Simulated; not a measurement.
# Ge: P on a Ge site

Aim: put P on a Ge site into a supercell of Ge (Fd-3m host), relax it, and see where its spin, its levels and any extra charge sit.

Program: an electronic-structure code. Level of theory: DFT PBE, scalar-relativistic, plane waves, PAW. These are calculated values, not measurements.

### Step 1. Starting point

It takes space group Fd-3m (No. 227, cubic). The conventional cell has a = 5.658 Å, b = 5.658 Å, c = 5.658 Å, α = 90.00°, β = 90.00°, γ = 90.00°. Around Ge (site symmetry -43m) lie 4 Ge at 2.45 Å.

Coordinates:

```
Ge
1.0
     0.00000    8.48673    8.48673
     8.48673    0.00000    8.48673
     8.48673    8.48673    0.00000
Ge
54
Direct
  0.00000 0.00000 0.00000
  0.00000 0.00000 0.33333
  0.00000 0.00000 0.66667
  0.00000 0.33333 0.00000
  0.00000 0.33333 0.33333
  0.00000 0.33333 0.66667
  0.00000 0.66667 0.00000
  0.00000 0.66667 0.33333
  0.00000 0.66667 0.66667
  0.33333 0.00000 0.00000
  0.33333 0.00000 0.33333
  0.33333 0.00000 0.66667
  0.33333 0.33333 0.00000
  0.33333 0.33333 0.33333
  0.33333 0.33333 0.66667
  0.33333 0.66667 0.00000
  0.33333 0.66667 0.33333
  0.33333 0.66667 0.66667
  0.66667 0.00000 0.00000
  0.66667 0.00000 0.33333
  0.66667 0.00000 0.66667
  0.66667 0.33333 0.00000
  0.66667 0.33333 0.33333
  0.66667 0.33333 0.66667
  0.66667 0.66667 0.00000
  0.66667 0.66667 0.33333
  0.66667 0.66667 0.66667
  0.08333 0.08333 0.08333
  0.08333 0.08333 0.41667
  0.08333 0.08333 0.75000
  0.08333 0.41667 0.08333
  0.08333 0.41667 0.41667
  0.08333 0.41667 0.75000
  0.08333 0.75000 0.08333
  0.08333 0.75000 0.41667
  0.08333 0.75000 0.75000
  0.41667 0.08333 0.08333
  0.41667 0.08333 0.41667
  0.41667 0.08333 0.75000
  0.41667 0.41667 0.08333
  0.41667 0.41667 0.41667
  0.41667 0.41667 0.75000
  0.41667 0.75000 0.08333
  0.41667 0.75000 0.41667
  0.41667 0.75000 0.75000
  0.75000 0.08333 0.08333
  0.75000 0.08333 0.41667
  0.75000 0.08333 0.75000
  0.75000 0.41667 0.08333
  0.75000 0.41667 0.41667
  0.75000 0.41667 0.75000
  0.75000 0.75000 0.08333
  0.75000 0.75000 0.41667
  0.75000 0.75000 0.75000
```

The runs take a perfect supercell of 54 atoms; the defect goes to fractional position (0.000, 0.000, 0.000).

### Step 2. The perfect supercell

input.yaml reads:

```yaml
crystal:
  lattice:
    - [0.0, 8.48673, 8.48673]
    - [8.48673, 0.0, 8.48673]
    - [8.48673, 8.48673, 0.0]
  atoms:
    - { symbol: Ge, position: [0.0, 0.0, 0.0] }
    - { symbol: Ge, position: [0.0, 0.0, 0.333333] }
    - { symbol: Ge, position: [0.0, 0.0, 0.666667] }
    - { symbol: Ge, position: [0.0, 0.333333, 0.0] }
    - { symbol: Ge, position: [0.0, 0.333333, 0.333333] }
    - { symbol: Ge, position: [0.0, 0.333333, 0.666667] }
    - { symbol: Ge, position: [0.0, 0.666667, 0.0] }
    - { symbol: Ge, position: [0.0, 0.666667, 0.333333] }
    - { symbol: Ge, position: [0.0, 0.666667, 0.666667] }
    - { symbol: Ge, position: [0.333333, 0.0, 0.0] }
    - { symbol: Ge, position: [0.333333, 0.0, 0.333333] }
    - { symbol: Ge, position: [0.333333, 0.0, 0.666667] }
    - { symbol: Ge, position: [0.333333, 0.333333, 0.0] }
    - { symbol: Ge, position: [0.333333, 0.333333, 0.333333] }
    - { symbol: Ge, position: [0.333333, 0.333333, 0.666667] }
    - { symbol: Ge, position: [0.333333, 0.666667, 0.0] }
    - { symbol: Ge, position: [0.333333, 0.666667, 0.333333] }
    - { symbol: Ge, position: [0.333333, 0.666667, 0.666667] }
    - { symbol: Ge, position: [0.666667, 0.0, 0.0] }
    - { symbol: Ge, position: [0.666667, 0.0, 0.333333] }
    - { symbol: Ge, position: [0.666667, 0.0, 0.666667] }
    - { symbol: Ge, position: [0.666667, 0.333333, 0.0] }
    - { symbol: Ge, position: [0.666667, 0.333333, 0.333333] }
    - { symbol: Ge, position: [0.666667, 0.333333, 0.666667] }
    - { symbol: Ge, position: [0.666667, 0.666667, 0.0] }
    - { symbol: Ge, position: [0.666667, 0.666667, 0.333333] }
    - { symbol: Ge, position: [0.666667, 0.666667, 0.666667] }
    - { symbol: Ge, position: [0.083333, 0.083333, 0.083333] }
    - { symbol: Ge, position: [0.083333, 0.083333, 0.416667] }
    - { symbol: Ge, position: [0.083333, 0.083333, 0.75] }
    - { symbol: Ge, position: [0.083333, 0.416667, 0.083333] }
    - { symbol: Ge, position: [0.083333, 0.416667, 0.416667] }
    - { symbol: Ge, position: [0.083333, 0.416667, 0.75] }
    - { symbol: Ge, position: [0.083333, 0.75, 0.083333] }
    - { symbol: Ge, position: [0.083333, 0.75, 0.416667] }
    - { symbol: Ge, position: [0.083333, 0.75, 0.75] }
    - { symbol: Ge, position: [0.416667, 0.083333, 0.083333] }
    - { symbol: Ge, position: [0.416667, 0.083333, 0.416667] }
    - { symbol: Ge, position: [0.416667, 0.083333, 0.75] }
    - { symbol: Ge, position: [0.416667, 0.416667, 0.083333] }
    - { symbol: Ge, position: [0.416667, 0.416667, 0.416667] }
    - { symbol: Ge, position: [0.416667, 0.416667, 0.75] }
    - { symbol: Ge, position: [0.416667, 0.75, 0.083333] }
    - { symbol: Ge, position: [0.416667, 0.75, 0.416667] }
    - { symbol: Ge, position: [0.416667, 0.75, 0.75] }
    - { symbol: Ge, position: [0.75, 0.083333, 0.083333] }
    - { symbol: Ge, position: [0.75, 0.083333, 0.416667] }
    - { symbol: Ge, position: [0.75, 0.083333, 0.75] }
    - { symbol: Ge, position: [0.75, 0.416667, 0.083333] }
    - { symbol: Ge, position: [0.75, 0.416667, 0.416667] }
    - { symbol: Ge, position: [0.75, 0.416667, 0.75] }
    - { symbol: Ge, position: [0.75, 0.75, 0.083333] }
    - { symbol: Ge, position: [0.75, 0.75, 0.416667] }
    - { symbol: Ge, position: [0.75, 0.75, 0.75] }
basis:
  ecutwfc: 420
  fft_grid_basis: typed
kpoints:
  mp_grid: { grid: [1, 1, 1] }
hamiltonian:
  xc: pbe
  pseudopotentials: { kind: paw }
scf:
  occupations: { method: gaussian, width: 0.05 }
output:
  forces: true
  stress: false
  eigenvalues: true
  bader: false
  write_density: true
  volumetric_format: npy
```

Started as:

```console
$ dft run input.yaml --threads 8 --pin off --max-ram 16384MiB --backend cpu --events-out ev --progress --plain --runs-dir out
```

The log of the run, cut to the lines that bear on the results:

```text
Warning: the atoms were moved onto the symmetric positions of the space group found under crystal.symmetry.tolerance 1.0e-5 (fractional; no operation is sought that the atoms, as they stand in a round, miss by more than twice it, and no atom is moved by as much as it), and the run uses [...]
Warning: RAYON_NUM_THREADS=8 ignored (pool sized by the plan → 8); use --threads N
[...]
Pseudopotentials: kind: paw
Pseudopotential: Ge, paw, valence charge 14, recommended cutoff 420 eV (normal), Ge.paw
Functional definition: PBE
[...]
Crystal: 54 atoms, lattice volume = 1222.506 Å³
Basis set: ecut = 420 eV, 23973 PW (Γ), exchange–correlation on 162×162×162 points (8 copies of the dense FFT grid, shifted against one another)
Bands: 454, of which v1, the nominal top of the filled ones, is band 378 counted from 1 (377 counted from 0)
Symmetry: 1296 space group operations
[...]
SCF iter   7: F=-231907.569050 eV  HF=-231907.569050 eV  |F-HF|=2.91e-11  |Δ(HF+E_count)|=   1.63e-9  Δρ=7.28e-8  dr2=2.83e-11  ethr=1.00e-12  ⟨swp⟩=1.0  Hψ=959  notcnv=0
[...]
SCF converged after 7 iterations
Free energy (F): -231907.569050 eV
[...]
E sigma→0 (E₀):  -231907.531037 eV
Entropy (-TS):   -0.076025 eV (-1.408 meV/atom)
Fermi energy:    8.715950 eV
[...]
--- Forces (eV/Å), atoms counted from 1 ---
  atom   1  Ge    -0.00000000    -0.00000000     0.00000000
  atom   2  Ge    -0.00000000    -0.00000000     0.00000000
  atom   3  Ge    -0.00000000    -0.00000000     0.00000000
  atom   4  Ge    -0.00000000    -0.00000000     0.00000000
  atom   5  Ge    -0.00000000    -0.00000000     0.00000000
  atom   6  Ge    -0.00000000    -0.00000000     0.00000000
  atom   7  Ge    -0.00000000    -0.00000000     0.00000000
  atom   8  Ge    -0.00000000    -0.00000000     0.00000000
[...]
--- Band table (eV) ---
[...]
```

Run time: 7.8 s. Hardware: 8 threads of Arm Neoverse V1, shared host; peak memory 1.8 GiB.

### Step 3. Relaxing the defect cell


input.yaml: that of step 2 with these lines changed.

```diff
@@ -6,3 +6,3 @@
   atoms:
-    - { symbol: Ge, position: [0.0, 0.0, 0.0] }
+    - { symbol: P, position: [0.0034027499, 0.0052564412, -0.0006580972], spin: 0.5 }
     - { symbol: Ge, position: [0.0, 0.0, 0.333333] }
@@ -33,5 +33,5 @@
     - { symbol: Ge, position: [0.666667, 0.666667, 0.666667] }
-    - { symbol: Ge, position: [0.083333, 0.083333, 0.083333] }
+    - { symbol: Ge, position: [0.082190471, 0.0821115029, 0.0784374031], spin: 0.5 }
     - { symbol: Ge, position: [0.083333, 0.083333, 0.416667] }
-    - { symbol: Ge, position: [0.083333, 0.083333, 0.75] }
+    - { symbol: Ge, position: [0.0817925445, 0.0823188302, 0.7507883481], spin: 0.5 }
     - { symbol: Ge, position: [0.083333, 0.416667, 0.083333] }
@@ -39,3 +39,3 @@
     - { symbol: Ge, position: [0.083333, 0.416667, 0.75] }
-    - { symbol: Ge, position: [0.083333, 0.75, 0.083333] }
+    - { symbol: Ge, position: [0.0788923351, 0.7502119497, 0.0827616532], spin: 0.5 }
     - { symbol: Ge, position: [0.083333, 0.75, 0.416667] }
@@ -51,3 +51,3 @@
     - { symbol: Ge, position: [0.416667, 0.75, 0.75] }
-    - { symbol: Ge, position: [0.75, 0.083333, 0.083333] }
+    - { symbol: Ge, position: [0.7543104225, 0.0815993913, 0.0813853619], spin: 0.5 }
     - { symbol: Ge, position: [0.75, 0.083333, 0.416667] }
@@ -60,2 +60,4 @@
     - { symbol: Ge, position: [0.75, 0.75, 0.75] }
+magnetization:
+  spin_polarized: true
 basis:
@@ -73,5 +75,10 @@
   stress: false
-  eigenvalues: true
+  eigenvalues: false
   bader: false
-  write_density: true
+  write_density: false
   volumetric_format: npy
+  populations: true
+relax:
+  adjacent_minimum: "off"
+  max_steps: 30
+  f_tol: 0.05
```

Started as:

```console
$ dft run input.yaml --threads 8 --pin off --max-ram 16384MiB --backend cpu --events-out ev --progress --plain --runs-dir out
```

The log of the run:

```text
settings of this run that can trade accuracy for cost: output.eigenvalues: false. Do not mix this run's numbers with those of runs without the same settings; the input reference describes each key
Warning: RAYON_NUM_THREADS=8 ignored (pool sized by the plan → 8); use --threads N
Engine: dft, aarch64-unknown-linux-gnu
[... 1 set-up line as earlier in the session ...]
Pseudopotential: P, paw, valence charge 5, recommended cutoff 420 eV (normal), P.paw
[... 2 set-up lines as earlier in the session ...]
  parameter kappa = 0.804
  parameter beta = 0.06672455060314922
  exchange = pbe_x(kappa = kappa, mu = beta*pi^2/3)
  correlation = pbe_c(beta = beta)
Crystal: 54 atoms, lattice volume = 1222.506 Å³
Basis set: ecut = 420 eV, 23973 PW (Γ), exchange–correlation on 162×162×162 points (8 copies of the dense FFT grid, shifted against one another)
Bands: 450, of which v1, the nominal top of the filled ones, is band 374 counted from 1 (373 counted from 0)
Symmetry: 1 space group operations
Space group: P1 (ITA 1), of the structure as read, at distance tolerance 1.1e-4 Å
Magnetic group: BNS 1.1 (UNI 1), of the structure as read, at distance tolerance 1.1e-4 Å
k-points: 1
Non-local potential: P, projectors of the file, l = 0: 2, l = 1: 2, l = 2: 2
Non-local potential: Ge, projectors of the file, l = 0: 2, l = 1: 2, l = 2: 3, l = 3: 1
PAW form: soft (Blöchl's): semilocal exchange-correlation on the pseudo side does not see the compensation charge
PAW one-centre angular grid: P, 110 points (default); XC on 64 Gauss nodes
PAW one-centre angular grid: Ge, 590 points (default); XC on 64 Gauss nodes
Initial density: superposition of atomic densities (chi_scale 0.1, normalization cell)
Starting moments: Σ|m| = 2.5 μB on 5 of 54 sites
Initial wavefunctions: pseudopotential atomic-orbital guess
Functional: x = pbe(κ = 0.804, μ = 0.2195149727645171), c = pbe(β = 0.06672455060314922)
iter 1 solved again at ethr=2.34e-3 eV; its pass at ethr=3.10e-3 eV (dr2=1.74e1 eV) is discarded
SCF iter   1: F=—  HF=-228370.365996 eV  |F-HF|=—  |Δ(HF+E_count)|=         —  Δρ=2.39e-2 (↑2.32e-2 ↓2.39e-2)  dr2=1.74e1  dr2_m=1.98e0  M=0.361 μB ∫|m|=0.455 μB  β_m=0.30  ethr=2.34e-3  ⟨swp⟩=2.0  Hψ=4282  notcnv=0
preconditioner: auto → Resta (q_TF=auto, 2.513 Å⁻¹)  ε∞=2.7  [insulator: Δε(μ)=0.225 eV  Ē_g=22.333 eV  σ=0.050 eV  W_gap=0.67  n_scr=330 (ndim 8)  ℏωp=29.0 eV  f_vac=0.000  D(μ)=37.07/eV (n_scr^D=282)  ε∞_Penn≈2.7]
spin=Collinear: Resta preconditioning applied to the charge; magnetization (m = ρ↑ − ρ↓) channel mixes plain (no charge-response kernel on spin).
SCF iter   2: F=—  HF=-228369.499227 eV  |F-HF|=—  |Δ(HF+E_count)|=   8.67e-1  Δρ=1.78e-2 (↑1.71e-2 ↓1.78e-2)  dr2=1.01e1  dr2_m=9.85e-1  M=0.303 μB ∫|m|=0.376 μB  β_m=0.30  ethr=2.33e-3  ⟨swp⟩=3.0  Hψ=1443  notcnv=0  defer=2
SCF iter   3: F=—  HF=-228368.292500 eV  |F-HF|=—  |Δ(HF+E_count)|=    1.21e0  Δρ=7.00e-3 (↑6.71e-3 ↓7.00e-3)  dr2=2.29e-1  dr2_m=4.89e-1  M=0.257 μB ∫|m|=0.315 μB  β_m=0.30  ethr=1.36e-3  ⟨swp⟩=5.5  Hψ=1713  notcnv=0  defer=7
SCF iter   4: F=—  HF=-228368.399093 eV  |F-HF|=—  |Δ(HF+E_count)|=   1.07e-1  Δρ=4.84e-3 (↑4.84e-3 ↓4.80e-3)  dr2=6.99e-2  dr2_m=2.43e-1  M=0.224 μB ∫|m|=0.269 μB  β_m=0.30  ethr=3.07e-5  ⟨swp⟩=4.0  Hψ=1753  notcnv=0  defer=102
SCF iter   5: F=—  HF=-228368.506343 eV  |F-HF|=—  |Δ(HF+E_count)|=   1.07e-1  Δρ=3.37e-3 (↑3.37e-3 ↓3.33e-3)  dr2=1.68e-2  dr2_m=1.21e-1  M=0.194 μB ∫|m|=0.229 μB  β_m=0.30  ethr=9.35e-6  ⟨swp⟩=2.0  Hψ=992  notcnv=0  defer=102
SCF iter   6: F=—  HF=-228368.552474 eV  |F-HF|=—  |Δ(HF+E_count)|=   4.61e-2  Δρ=2.34e-3 (↑2.32e-3 ↓2.34e-3)  dr2=2.40e-3  dr2_m=6.02e-2  M=0.168 μB ∫|m|=0.196 μB  β_m=0.30  ethr=2.24e-6  ⟨swp⟩=2.5  Hψ=1489  notcnv=0  defer=136
SCF iter   7: F=—  HF=-228368.560100 eV  |F-HF|=—  |Δ(HF+E_count)|=   7.63e-3  Δρ=1.64e-3 (↑1.64e-3 ↓1.64e-3)  dr2=2.04e-4  dr2_m=3.01e-2  M=0.147 μB ∫|m|=0.169 μB  β_m=0.30  ethr=3.21e-7  ⟨swp⟩=2.0  Hψ=982  notcnv=0  defer=136
Mixer restart at iter 7: flushing history
[... 127 lines left out ...]
    - { symbol: Ge, position: [0.08235126642344671, 0.0808105629202822, 0.08258141633142135] }
    - { symbol: Ge, position: [0.08396165654262246, 0.08296346951297585, 0.4165541121456287] }
    - { symbol: Ge, position: [0.08199674063322802, 0.0807921907161445, 0.754121658625646] }
    - { symbol: Ge, position: [0.08395221809350933, 0.41521262923792485, 0.08379754994176825] }
    - { symbol: Ge, position: [0.08397914802519857, 0.4156699848167805, 0.4170266017811565] }
    - { symbol: Ge, position: [0.08296799189063186, 0.41512653297543156, 0.7509641624565657] }
    - { symbol: Ge, position: [0.08258338661156289, 0.7520639707281784, 0.08232165370294081] }
    - { symbol: Ge, position: [0.08311364664071752, 0.7498613972178708, 0.4163023678346426] }
    - { symbol: Ge, position: [0.08294977997650071, 0.7493410499454474, 0.7505000918439593] }
    - { symbol: Ge, position: [0.4164790831883308, 0.0832196616379969, 0.0838741298388834] }
    - { symbol: Ge, position: [0.4166054775529346, 0.08317291236303576, 0.41695028569250153] }
    - { symbol: Ge, position: [0.4164391784363398, 0.08171338426254135, 0.7510425650699298] }
    - { symbol: Ge, position: [0.4169181970271916, 0.41605965888189844, 0.08380731177159767] }
    - { symbol: Ge, position: [0.4170144257952749, 0.4157006327547802, 0.4166760387092585] }
    - { symbol: Ge, position: [0.41680845095020536, 0.4154890470771918, 0.7512899056265605] }
    - { symbol: Ge, position: [0.41664042603010315, 0.7500637100541425, 0.08273896541982306] }
    - { symbol: Ge, position: [0.4167240425476244, 0.7505801659839799, 0.41643767215387706] }
    - { symbol: Ge, position: [0.4166920990837658, 0.7497828547939503, 0.7505673229522966] }
    - { symbol: Ge, position: [0.7533156990550879, 0.08123328833886156, 0.08221947783411654] }
    - { symbol: Ge, position: [0.7511153192483411, 0.08162275955350001, 0.41628013334999703] }
    - { symbol: Ge, position: [0.7507190155858907, 0.08150220632485278, 0.7504831635997661] }
    - { symbol: Ge, position: [0.7511415407690325, 0.4153033465436211, 0.08257236122879441] }
    - { symbol: Ge, position: [0.7515125202602724, 0.41547871805573616, 0.4164757982796343] }
    - { symbol: Ge, position: [0.7508339544900612, 0.41563661098516713, 0.7505676440404836] }
    - { symbol: Ge, position: [0.7508167472179874, 0.7495217879551574, 0.08249983968604135] }
    - { symbol: Ge, position: [0.7508845194614693, 0.7497817184743121, 0.41632562127663364] }
    - { symbol: Ge, position: [0.7502864066095958, 0.7492378088161944, 0.749881150631228] }
--- Löwdin populations: 54 sites ---
  site symbol       q [e]    m [muB]
     0      P      5.0373     0.0000
     1     Ge     13.9897     0.0000
     2     Ge     13.9902     0.0000
     3     Ge     13.9898     0.0000
     4     Ge     13.9674     0.0000
     5     Ge     13.9900     0.0000
     6     Ge     13.9898     0.0000
     7     Ge     13.9895     0.0000
     8     Ge     13.9817     0.0000
     9     Ge     13.9898     0.0000
    10     Ge     13.9671     0.0000
    11     Ge     13.9902     0.0000
    12     Ge     13.9674     0.0000
    13     Ge     13.9678     0.0000
    14     Ge     13.9764     0.0000
    15     Ge     13.9895     0.0000
    16     Ge     13.9757     0.0000
    17     Ge     13.9758     0.0000
    18     Ge     13.9902     0.0000
    19     Ge     13.9901     0.0000
    20     Ge     13.9811     0.0000
    21     Ge     13.9900     0.0000
    22     Ge     13.9764     0.0000
    23     Ge     13.9765     0.0000
    24     Ge     13.9817     0.0000
    25     Ge     13.9759     0.0000
    26     Ge     13.9815     0.0000
    27     Ge     13.9406    -0.0000
    28     Ge     14.0005     0.0000
    29     Ge     13.9401     0.0000
    30     Ge     13.9999     0.0000
    31     Ge     13.9999     0.0000
    32     Ge     13.9769     0.0000
    33     Ge     13.9404    -0.0000
    34     Ge     13.9772     0.0000
    35     Ge     13.9772     0.0000
    36     Ge     14.0005     0.0000
    37     Ge     14.0003     0.0000
    38     Ge     13.9775     0.0000
    39     Ge     13.9999     0.0000
    40     Ge     13.9791     0.0000
    41     Ge     13.9789     0.0000
    42     Ge     13.9772     0.0000
    43     Ge     13.9795     0.0000
    44     Ge     13.9771     0.0000
    45     Ge     13.9404     0.0000
    46     Ge     13.9774     0.0000
    47     Ge     13.9774     0.0000
    48     Ge     13.9768     0.0000
    49     Ge     13.9788     0.0000
    50     Ge     13.9768     0.0000
    51     Ge     13.9771     0.0000
    52     Ge     13.9770     0.0000
    53     Ge     13.9758     0.0000
  spilling = 0.001407 (of n_electrons = 747.000000)
settings of this run that can trade accuracy for cost: output.eigenvalues: false. Do not mix this run's numbers with those of runs without the same settings; the input reference describes each key
```

Wall time 3.7 min (8 threads of Arm Neoverse V1, shared host); peak memory 3.1 GiB.

| step | energy from step 1 (eV) | largest force component (eV/Å) |
| --- | --- | --- |
| 1 | 0.000 | 0.867 |
| 2 | -0.112 | 0.241 |
| 3 | -0.123 | 0.047 |
| 4 | -0.123 | 0.047 |
| 5 | -0.124 | 0.010 |
| 6 | -0.124 | 0.011 |
| 7 | 0.706 | 1.110 |
| 8 | -0.125 | 0.018 |
| 9 | -0.125 | 0.025 |
| 10 | -0.126 | 0.033 |
| 11 | -0.127 | 0.039 |
| 12 | -0.128 | 0.042 |
| 13 | 0.013 | 0.327 |
| 14 | -0.130 | 0.031 |
| 15 | -0.130 | 0.035 |

(Continued in part 2 of 3.)
